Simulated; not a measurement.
# Ge2H4 (singlet): wave-function methods side by side at distance Ge1–Ge2 = 5.050 Å, cc-pVDZ, part 2 of 2

Gaussian basis; cc-pVDZ, core rule «outside noble gas», up to 28 orbitals frozen. The steps go on from the part before.

## Step 8: CCSDT(Q) on UHF

The input, in.yaml:

```yaml
crystal:
  periodic: [false, false, false]
  atoms:
    - {symbol: Ge, position_ang: [-0.108127, 0.000000, 2.522684]}
    - {symbol: Ge, position_ang: [0.108127, 0.000000, -2.522684]}
    - {symbol: H, position_ang: [0.415992, -1.257455, 3.239457]}
    - {symbol: H, position_ang: [0.415992, 1.257455, 3.239457]}
    - {symbol: H, position_ang: [-0.415992, -1.257455, -3.239457]}
    - {symbol: H, position_ang: [-0.415992, 1.257455, -3.239457]}
basis:
  gaussian: {orbitals: cc-pVDZ}
magnetization: {spin_polarized: true, initial_magnetization: 0}
correlation: {method: ccsdt_q, electrons: outside_noble_gas}
```

Command:

```
$ dft run in.yaml --threads 1 --pin off --events-out ev --progress --plain --max-ram 2393MiB
```

Log (excerpt; [...] marks lines left out):

```text
Functional definition: HF
  name "HF"
  cite "Fock, Z. Phys. 61, 126 (1930) doi:10.1007/BF01340294"
  parent pbe
[...]
1444 factors; integrals over basis functions are off by at most 1.3e-7 eV
[...]
mean field -113005.68626334 eV, -4152.8823721726 hartree, gradient 2.0e-6 eV, S^2 0.951230; 11 other end points of the search recorded, 0 dependent functions left out
determinant -113005.68626334 eV, -4152.8823721726 hartree, with singles and doubles -113011.28392812 eV, -4153.0880825589 hartree
determinant -113005.67298844 eV, -4152.8818843289 hartree, with singles and doubles -113011.29285670 eV, -4153.0884106781 hartree
determinant -113004.94395051 eV, -4152.8550926789 hartree, with singles and doubles -113009.86576837 eV, -4153.0359661494 hartree
determinant -113003.51523104 eV, -4152.8025882070 hartree, with singles and doubles -113009.04587095 eV, -4153.0058354751 hartree
[...]
determinant -113005.54591022 eV, -4152.8772142904 hartree, with singles and doubles -113011.28236574 eV, -4153.0880251423 hartree
determinant -113005.54591022 eV, -4152.8772142904 hartree, with singles and doubles -113011.33902371 eV, -4153.0901072845 hartree
determinant -113005.41664197 eV, -4152.8724637697 hartree, with singles and doubles -113011.35228552 eV, -4153.0905946469 hartree
[...]
28 core orbitals not correlated: weight in the atoms' cores, before any rotation towards them, 0.999 or more for the frozen orbitals, at most 0.000 for the correlated occupied ones
reference -113005.54591022 eV, -4152.8772142904 hartree; 6, 6 occupied and 40, 40 virtual orbitals, 1444 factors
second order -4.29083103 eV of doubles, -0.00000000 eV of singles
cycle   1  -5.22356041 eV  change   -9.3e-1 eV  update   8.7e-2
[...]
cycle  29  -5.93917304 eV  change    8.0e-7 eV  update   1.0e-6
perturbative correction -0.00482751 eV, -0.0001774079 hartree
Total energy: -113011.48991077 eV, -4153.0956522818 hartree
```

It took 1.8 min on 1 thread of Arm Neoverse V1, shared host; peak memory 0.65 GiB.

From the report: ⟨S²⟩ of the determinant 0.467 (pure singlet: 0.00); correlation -5.9440 eV; T1 0.092; largest double amplitude 0.12.

## Step 9: CASSCF and MRCISD+Q, 2 electrons in 2 orbitals

in.yaml, as its differences from that of step 8:

```diff
@@ -11,3 +11,2 @@
   gaussian: {orbitals: cc-pVDZ}
-magnetization: {spin_polarized: true, initial_magnetization: 0}
-correlation: {method: ccsdt_q, electrons: outside_noble_gas}
+correlation: {method: fic_mrcisd_q, electrons: outside_noble_gas, active_space: {window: {electrons: 2, orbitals: 2}}}
```

Launched as before.

Log (excerpt; [...] marks lines left out):

```text
Functional definition: HF
  name "HF"
  cite "Fock, Z. Phys. 61, 126 (1930) doi:10.1007/BF01340294"
  parent pbe
[...]
826 factors; integrals over basis functions are off by at most 1.1e-3 eV
[...]
mean field -113005.41649181 eV, -4152.8724582516 hartree, gradient 2.8e-6 eV, S^2 0.000000; 0 other end points of the search recorded, 0 dependent functions left out; unrestricted orbitals would lower it
reference -113005.41649181 eV, -4152.8724582516 hartree; 34, 34 occupied and 40, 40 virtual orbitals, 826 factors
state -113005.89479488 eV, -4152.8900355651 hartree
contracted CI cycle   1: correlation 0.00000000 eV, 0.0000000000 hartree, residual 1.63e1 eV
contracted CI cycle   2: correlation -4.84698975 eV, -0.1781235879 hartree, residual 2.37e0 eV
contracted CI cycle   3: correlation -4.97257534 eV, -0.1827387733 hartree, residual 6.75e-1 eV
contracted CI cycle   4: correlation -4.98330859 eV, -0.1831332130 hartree, residual 2.04e-1 eV
contracted CI cycle   5: correlation -4.98426975 eV, -0.1831685348 hartree, residual 6.13e-2 eV
contracted CI cycle   6: correlation -4.98435632 eV, -0.1831717161 hartree, residual 2.11e-2 eV
contracted CI cycle   7: correlation -4.98436839 eV, -0.1831721600 hartree, residual 8.22e-3 eV
contracted CI cycle   8: correlation -4.98437015 eV, -0.1831722243 hartree, residual 3.35e-3 eV
contracted CI cycle   9: correlation -4.98437041 eV, -0.1831722342 hartree, residual 1.31e-3 eV
state -113005.89479488 eV, -4152.8900355651 hartree; corrected -113011.46770737 eV, -4153.0948363219 hartree
Total energy: -113011.46770737 eV, -4153.0948363219 hartree
```

Run time: 9.5 s. Hardware: 1 thread of Arm Neoverse V1, shared host.

From the report: 4 determinants; active occupations 1.92, 0.08.

## Step 10: CASSCF and NEVPT2, 2 electrons in 2 orbitals

in.yaml, as its differences from that of step 9:

```diff
@@ -11,2 +11,2 @@
   gaussian: {orbitals: cc-pVDZ}
-correlation: {method: fic_mrcisd_q, electrons: outside_noble_gas, active_space: {window: {electrons: 2, orbitals: 2}}}
+correlation: {method: sc_nevpt2, electrons: outside_noble_gas, active_space: {window: {electrons: 2, orbitals: 2}}}
```

The command is unchanged.

Log:

```text
Functional definition: HF
  name "HF"
  cite "Fock, Z. Phys. 61, 126 (1930) doi:10.1007/BF01340294"
  parent pbe
  exchange = exact_x
  correlation = 0
826 factors; integrals over basis functions are off by at most 1.1e-3 eV
mean field evaluation 1: about -113004.8521 eV, gradient 9.6e0 eV
mean field evaluation 2: about -113004.8562 eV, gradient 9.6e0 eV
mean field evaluation 4: about -113005.4145 eV, gradient 6.0e-1 eV
mean field evaluation 8: about -113005.4165 eV, gradient 2.0e-6 eV
mean field -113005.41649181 eV, -4152.8724582516 hartree, gradient 2.8e-6 eV, S^2 0.000000; 0 other end points of the search recorded, 0 dependent functions left out; unrestricted orbitals would lower it
reference -113005.41649181 eV, -4152.8724582516 hartree; 34, 34 occupied and 40, 40 virtual orbitals, 826 factors
state -113005.89479488 eV, -4152.8900355651 hartree
state -113005.89479488 eV, -4152.8900355651 hartree; corrected -113010.01672277 eV, -4153.0415136212 hartree
Total energy: -113010.01672277 eV, -4153.0415136212 hartree
```

Run time: 9.5 s. Hardware: 1 thread of Arm Neoverse V1, shared host.

From the report: 4 determinants; active occupations 1.92, 0.08.

## Step 11: CASSCF and MRCISD+Q, 8 electrons in 8 orbitals

in.yaml, as its differences from that of step 10:

```diff
@@ -11,2 +11,2 @@
   gaussian: {orbitals: cc-pVDZ}
-correlation: {method: sc_nevpt2, electrons: outside_noble_gas, active_space: {window: {electrons: 2, orbitals: 2}}}
+correlation: {method: fic_mrcisd_q, electrons: outside_noble_gas, active_space: {window: {electrons: 8, orbitals: 8}}}
```

Launched as before.

Log (excerpt; [...] marks lines left out):

```text
Functional definition: HF
  name "HF"
  cite "Fock, Z. Phys. 61, 126 (1930) doi:10.1007/BF01340294"
  parent pbe
[...]
826 factors; integrals over basis functions are off by at most 1.1e-3 eV
[...]
mean field -113005.41649181 eV, -4152.8724582516 hartree, gradient 2.8e-6 eV, S^2 0.000000; 0 other end points of the search recorded, 0 dependent functions left out; unrestricted orbitals would lower it
reference -113005.41649181 eV, -4152.8724582516 hartree; 34, 34 occupied and 40, 40 virtual orbitals, 826 factors
state -113007.19999249 eV, -4152.9380006926 hartree
contracted CI cycle   1: correlation 0.00000000 eV, 0.0000000000 hartree, residual 1.47e1 eV
contracted CI cycle   2: correlation -3.78166897 eV, -0.1389737712 hartree, residual 2.73e0 eV
contracted CI cycle   3: correlation -3.92701989 eV, -0.1443153192 hartree, residual 7.20e-1 eV
contracted CI cycle   4: correlation -3.93798407 eV, -0.1447182452 hartree, residual 2.19e-1 eV
[...]
contracted CI cycle   6: correlation -4.07629479 eV, -0.1498010705 hartree, residual 1.29e-1 eV
contracted CI cycle   7: correlation -4.07671709 eV, -0.1498165899 hartree, residual 6.59e-2 eV
contracted CI cycle   8: correlation -4.07681419 eV, -0.1498201580 hartree, residual 3.05e-2 eV
contracted CI cycle   9: correlation -4.07683180 eV, -0.1498208052 hartree, residual 1.13e-2 eV
contracted CI cycle  10: correlation -4.07683434 eV, -0.1498208986 hartree, residual 4.16e-3 eV
contracted CI cycle  11: correlation -4.07683472 eV, -0.1498209125 hartree, residual 1.72e-3 eV
contracted CI cycle  12: correlation -4.07683479 eV, -0.1498209153 hartree, residual 9.31e-4 eV
state -113006.98793400 eV, -4152.9302076870 hartree; corrected -113011.50099241 eV, -4153.0960595245 hartree
state -113006.98793400 eV, -4152.9302076870 hartree; corrected -113011.50099241 eV, -4153.0960595245 hartree
WARN: the results are in doubt because another end's mean lies 0.212 eV lower, and its corrected mean 0.021 eV higher
Total energy: -113011.50099241 eV, -4153.0960595245 hartree
In doubt: another end's mean lies 0.212 eV lower, and its corrected mean 0.021 eV higher
```

It took 30 s on 1 thread of Arm Neoverse V1, shared host.

From the report: 1,252 determinants; active occupations 1.98, 1.98, 1.97, 1.97, 0.03, 0.03, 0.02, 0.02. Mind the lines of doubt at the end of the log.

## Step 12: CASSCF and NEVPT2, 8 electrons in 8 orbitals

in.yaml, as its differences from that of step 11:

```diff
@@ -11,2 +11,2 @@
   gaussian: {orbitals: cc-pVDZ}
-correlation: {method: fic_mrcisd_q, electrons: outside_noble_gas, active_space: {window: {electrons: 8, orbitals: 8}}}
+correlation: {method: sc_nevpt2, electrons: outside_noble_gas, active_space: {window: {electrons: 8, orbitals: 8}}}
```

Same command.

Log (excerpt; [...] marks lines left out):

```text
Functional definition: HF
  name "HF"
  cite "Fock, Z. Phys. 61, 126 (1930) doi:10.1007/BF01340294"
  parent pbe
[...]
826 factors; integrals over basis functions are off by at most 1.1e-3 eV
[...]
mean field -113005.41649181 eV, -4152.8724582516 hartree, gradient 2.8e-6 eV, S^2 0.000000; 0 other end points of the search recorded, 0 dependent functions left out; unrestricted orbitals would lower it
reference -113005.41649181 eV, -4152.8724582516 hartree; 34, 34 occupied and 40, 40 virtual orbitals, 826 factors
state -113007.19999249 eV, -4152.9380006926 hartree
state -113007.19999249 eV, -4152.9380006926 hartree; corrected -113010.25713117 eV, -4153.0503484668 hartree
state -113006.98793400 eV, -4152.9302076870 hartree
state -113006.98793400 eV, -4152.9302076870 hartree; corrected -113010.02089175 eV, -4153.0416668283 hartree
state -113007.19999249 eV, -4152.9380006926 hartree; corrected -113010.25713117 eV, -4153.0503484668 hartree
the orbitals are reached from a further start. From the first start the search ends at -113006.98791778 eV, -4152.9302070908 hartree
Total energy: -113010.25713117 eV, -4153.0503484668 hartree
```

Wall time 26 s (1 thread of Arm Neoverse V1, shared host).

From the report: 2,500 determinants; active occupations 1.98, 1.97, 1.92, 1.92, 0.08, 0.07, 0.03, 0.02.

## Step 13: Misses and costs

The yardstick is RCCSDT(Q), where the cluster series has nearly closed. Rows without a time come out of other runs: HF, MP2 and CCSD of CCSD(T), CCSDT of CCSDT(Q), CASSCF and MRCISD of the multireference runs. The times of RCCSD(T), UCCSD(T) include forces.

| method | energy from the lowest RHF (meV) | from RCCSDT(Q) (meV) | time |
| --- | --- | --- | --- |
| RHF | 0.0 | +6076.8 |  |
| RMP2 | -4517.0 | +1559.8 |  |
| UMP2 | -4420.0 | +1656.8 |  |
| CISD | -5333.1 | +743.7 | 2.6 s |
| RCCSD | -5935.4 | +141.4 |  |
| UCCSD | -5922.4 | +154.4 |  |
| RCCSD(T) | -6043.6 | +33.2 | 5 s |
| UCCSD(T) | -6032.8 | +44.0 | 44 s |
| BCCD(T) | -6043.7 | +33.1 | 2.7 s |
| RCCSDT | -6072.3 | +4.5 |  |
| UCCSDT | -6068.6 | +8.2 |  |
| RCCSDT(Q) | -6076.8 | 0 | 23 s |
| UCCSDT(Q) | -6073.4 | +3.4 | 1.8 min |
| CASSCF pair | -478.3 | +5598.5 |  |
| NEVPT2 pair | -4600.2 | +1476.6 | 9.5 s |
| MRCISD pair | -5462.7 | +614.1 |  |
| MRCISD+Q pair | -6051.2 | +25.6 | 9.5 s |
| CASSCF frontier | -1783.5 | +4293.3 |  |
| NEVPT2 frontier | -4840.6 | +1236.2 | 26 s |

Among the levels timed on like hardware and quicker than the yardstick, those that no quicker one beats, quickest first: CISD (2.6 s, +743.7 meV); BCCD(T) (2.7 s, +33.1 meV); MRCISD+Q pair (9.5 s, +25.6 meV).

Not comparable, so not listed: CASSCF and MRCISD+Q, 8 electrons in 8 orbitals (they don't share determinant, frozen orbitals or solution with the rows shown, or repeat one).

Left out of the table: UHF (another determinant or state than the rows shown).

The program flags UCCSD(T) as in doubt (see the logs), so those rows may rest on another solution; read them beside their warnings.

## Step 14: Outcome

This closing draws on all 2 parts.

```
                         quantity                                                        value
   RCCSDT(Q) below the RHF energy                                                   -6.0768 eV
              RMP2 from RCCSDT(Q)                                                  +1559.8 meV
              UMP2 from RCCSDT(Q)                                                  +1656.8 meV
             RCCSD from RCCSDT(Q)                                                   +141.4 meV
          RCCSD(T) from RCCSDT(Q)                                                    +33.2 meV
          UCCSD(T) from RCCSDT(Q)                                                    +44.0 meV
         UCCSDT(Q) from RCCSDT(Q)                                                     +3.4 meV
       NEVPT2 pair from RCCSDT(Q)                                                  +1476.6 meV
     MRCISD+Q pair from RCCSDT(Q)                                                    +25.6 meV
   NEVPT2 frontier from RCCSDT(Q)                                                  +1236.2 meV
levels within 1 kcal/mol (43 meV)  RCCSD(T), BCCD(T), RCCSDT, UCCSDT, UCCSDT(Q), MRCISD+Q pair
                    T1 diagnostic                                                        0.012
```

**Reading.** RCCSD(T) misses by +33.2 meV, 0.5 % of the correlation energy. Of the multireference levels listed MRCISD+Q pair comes nearest in total energy (+25.6 meV), which doesn't show that its space is the better one. Coupled cluster took another determinant than the lowest Hartree-Fock one. These misses are within one basis, not against nature.

MRCISD+Q pair reaches 25.6 meV from the reference in 9.5 s, where RCCSDT(Q) took 23 s; the quickest level in the cost chart, CISD, takes 2.6 s and misses by 743.7 meV.
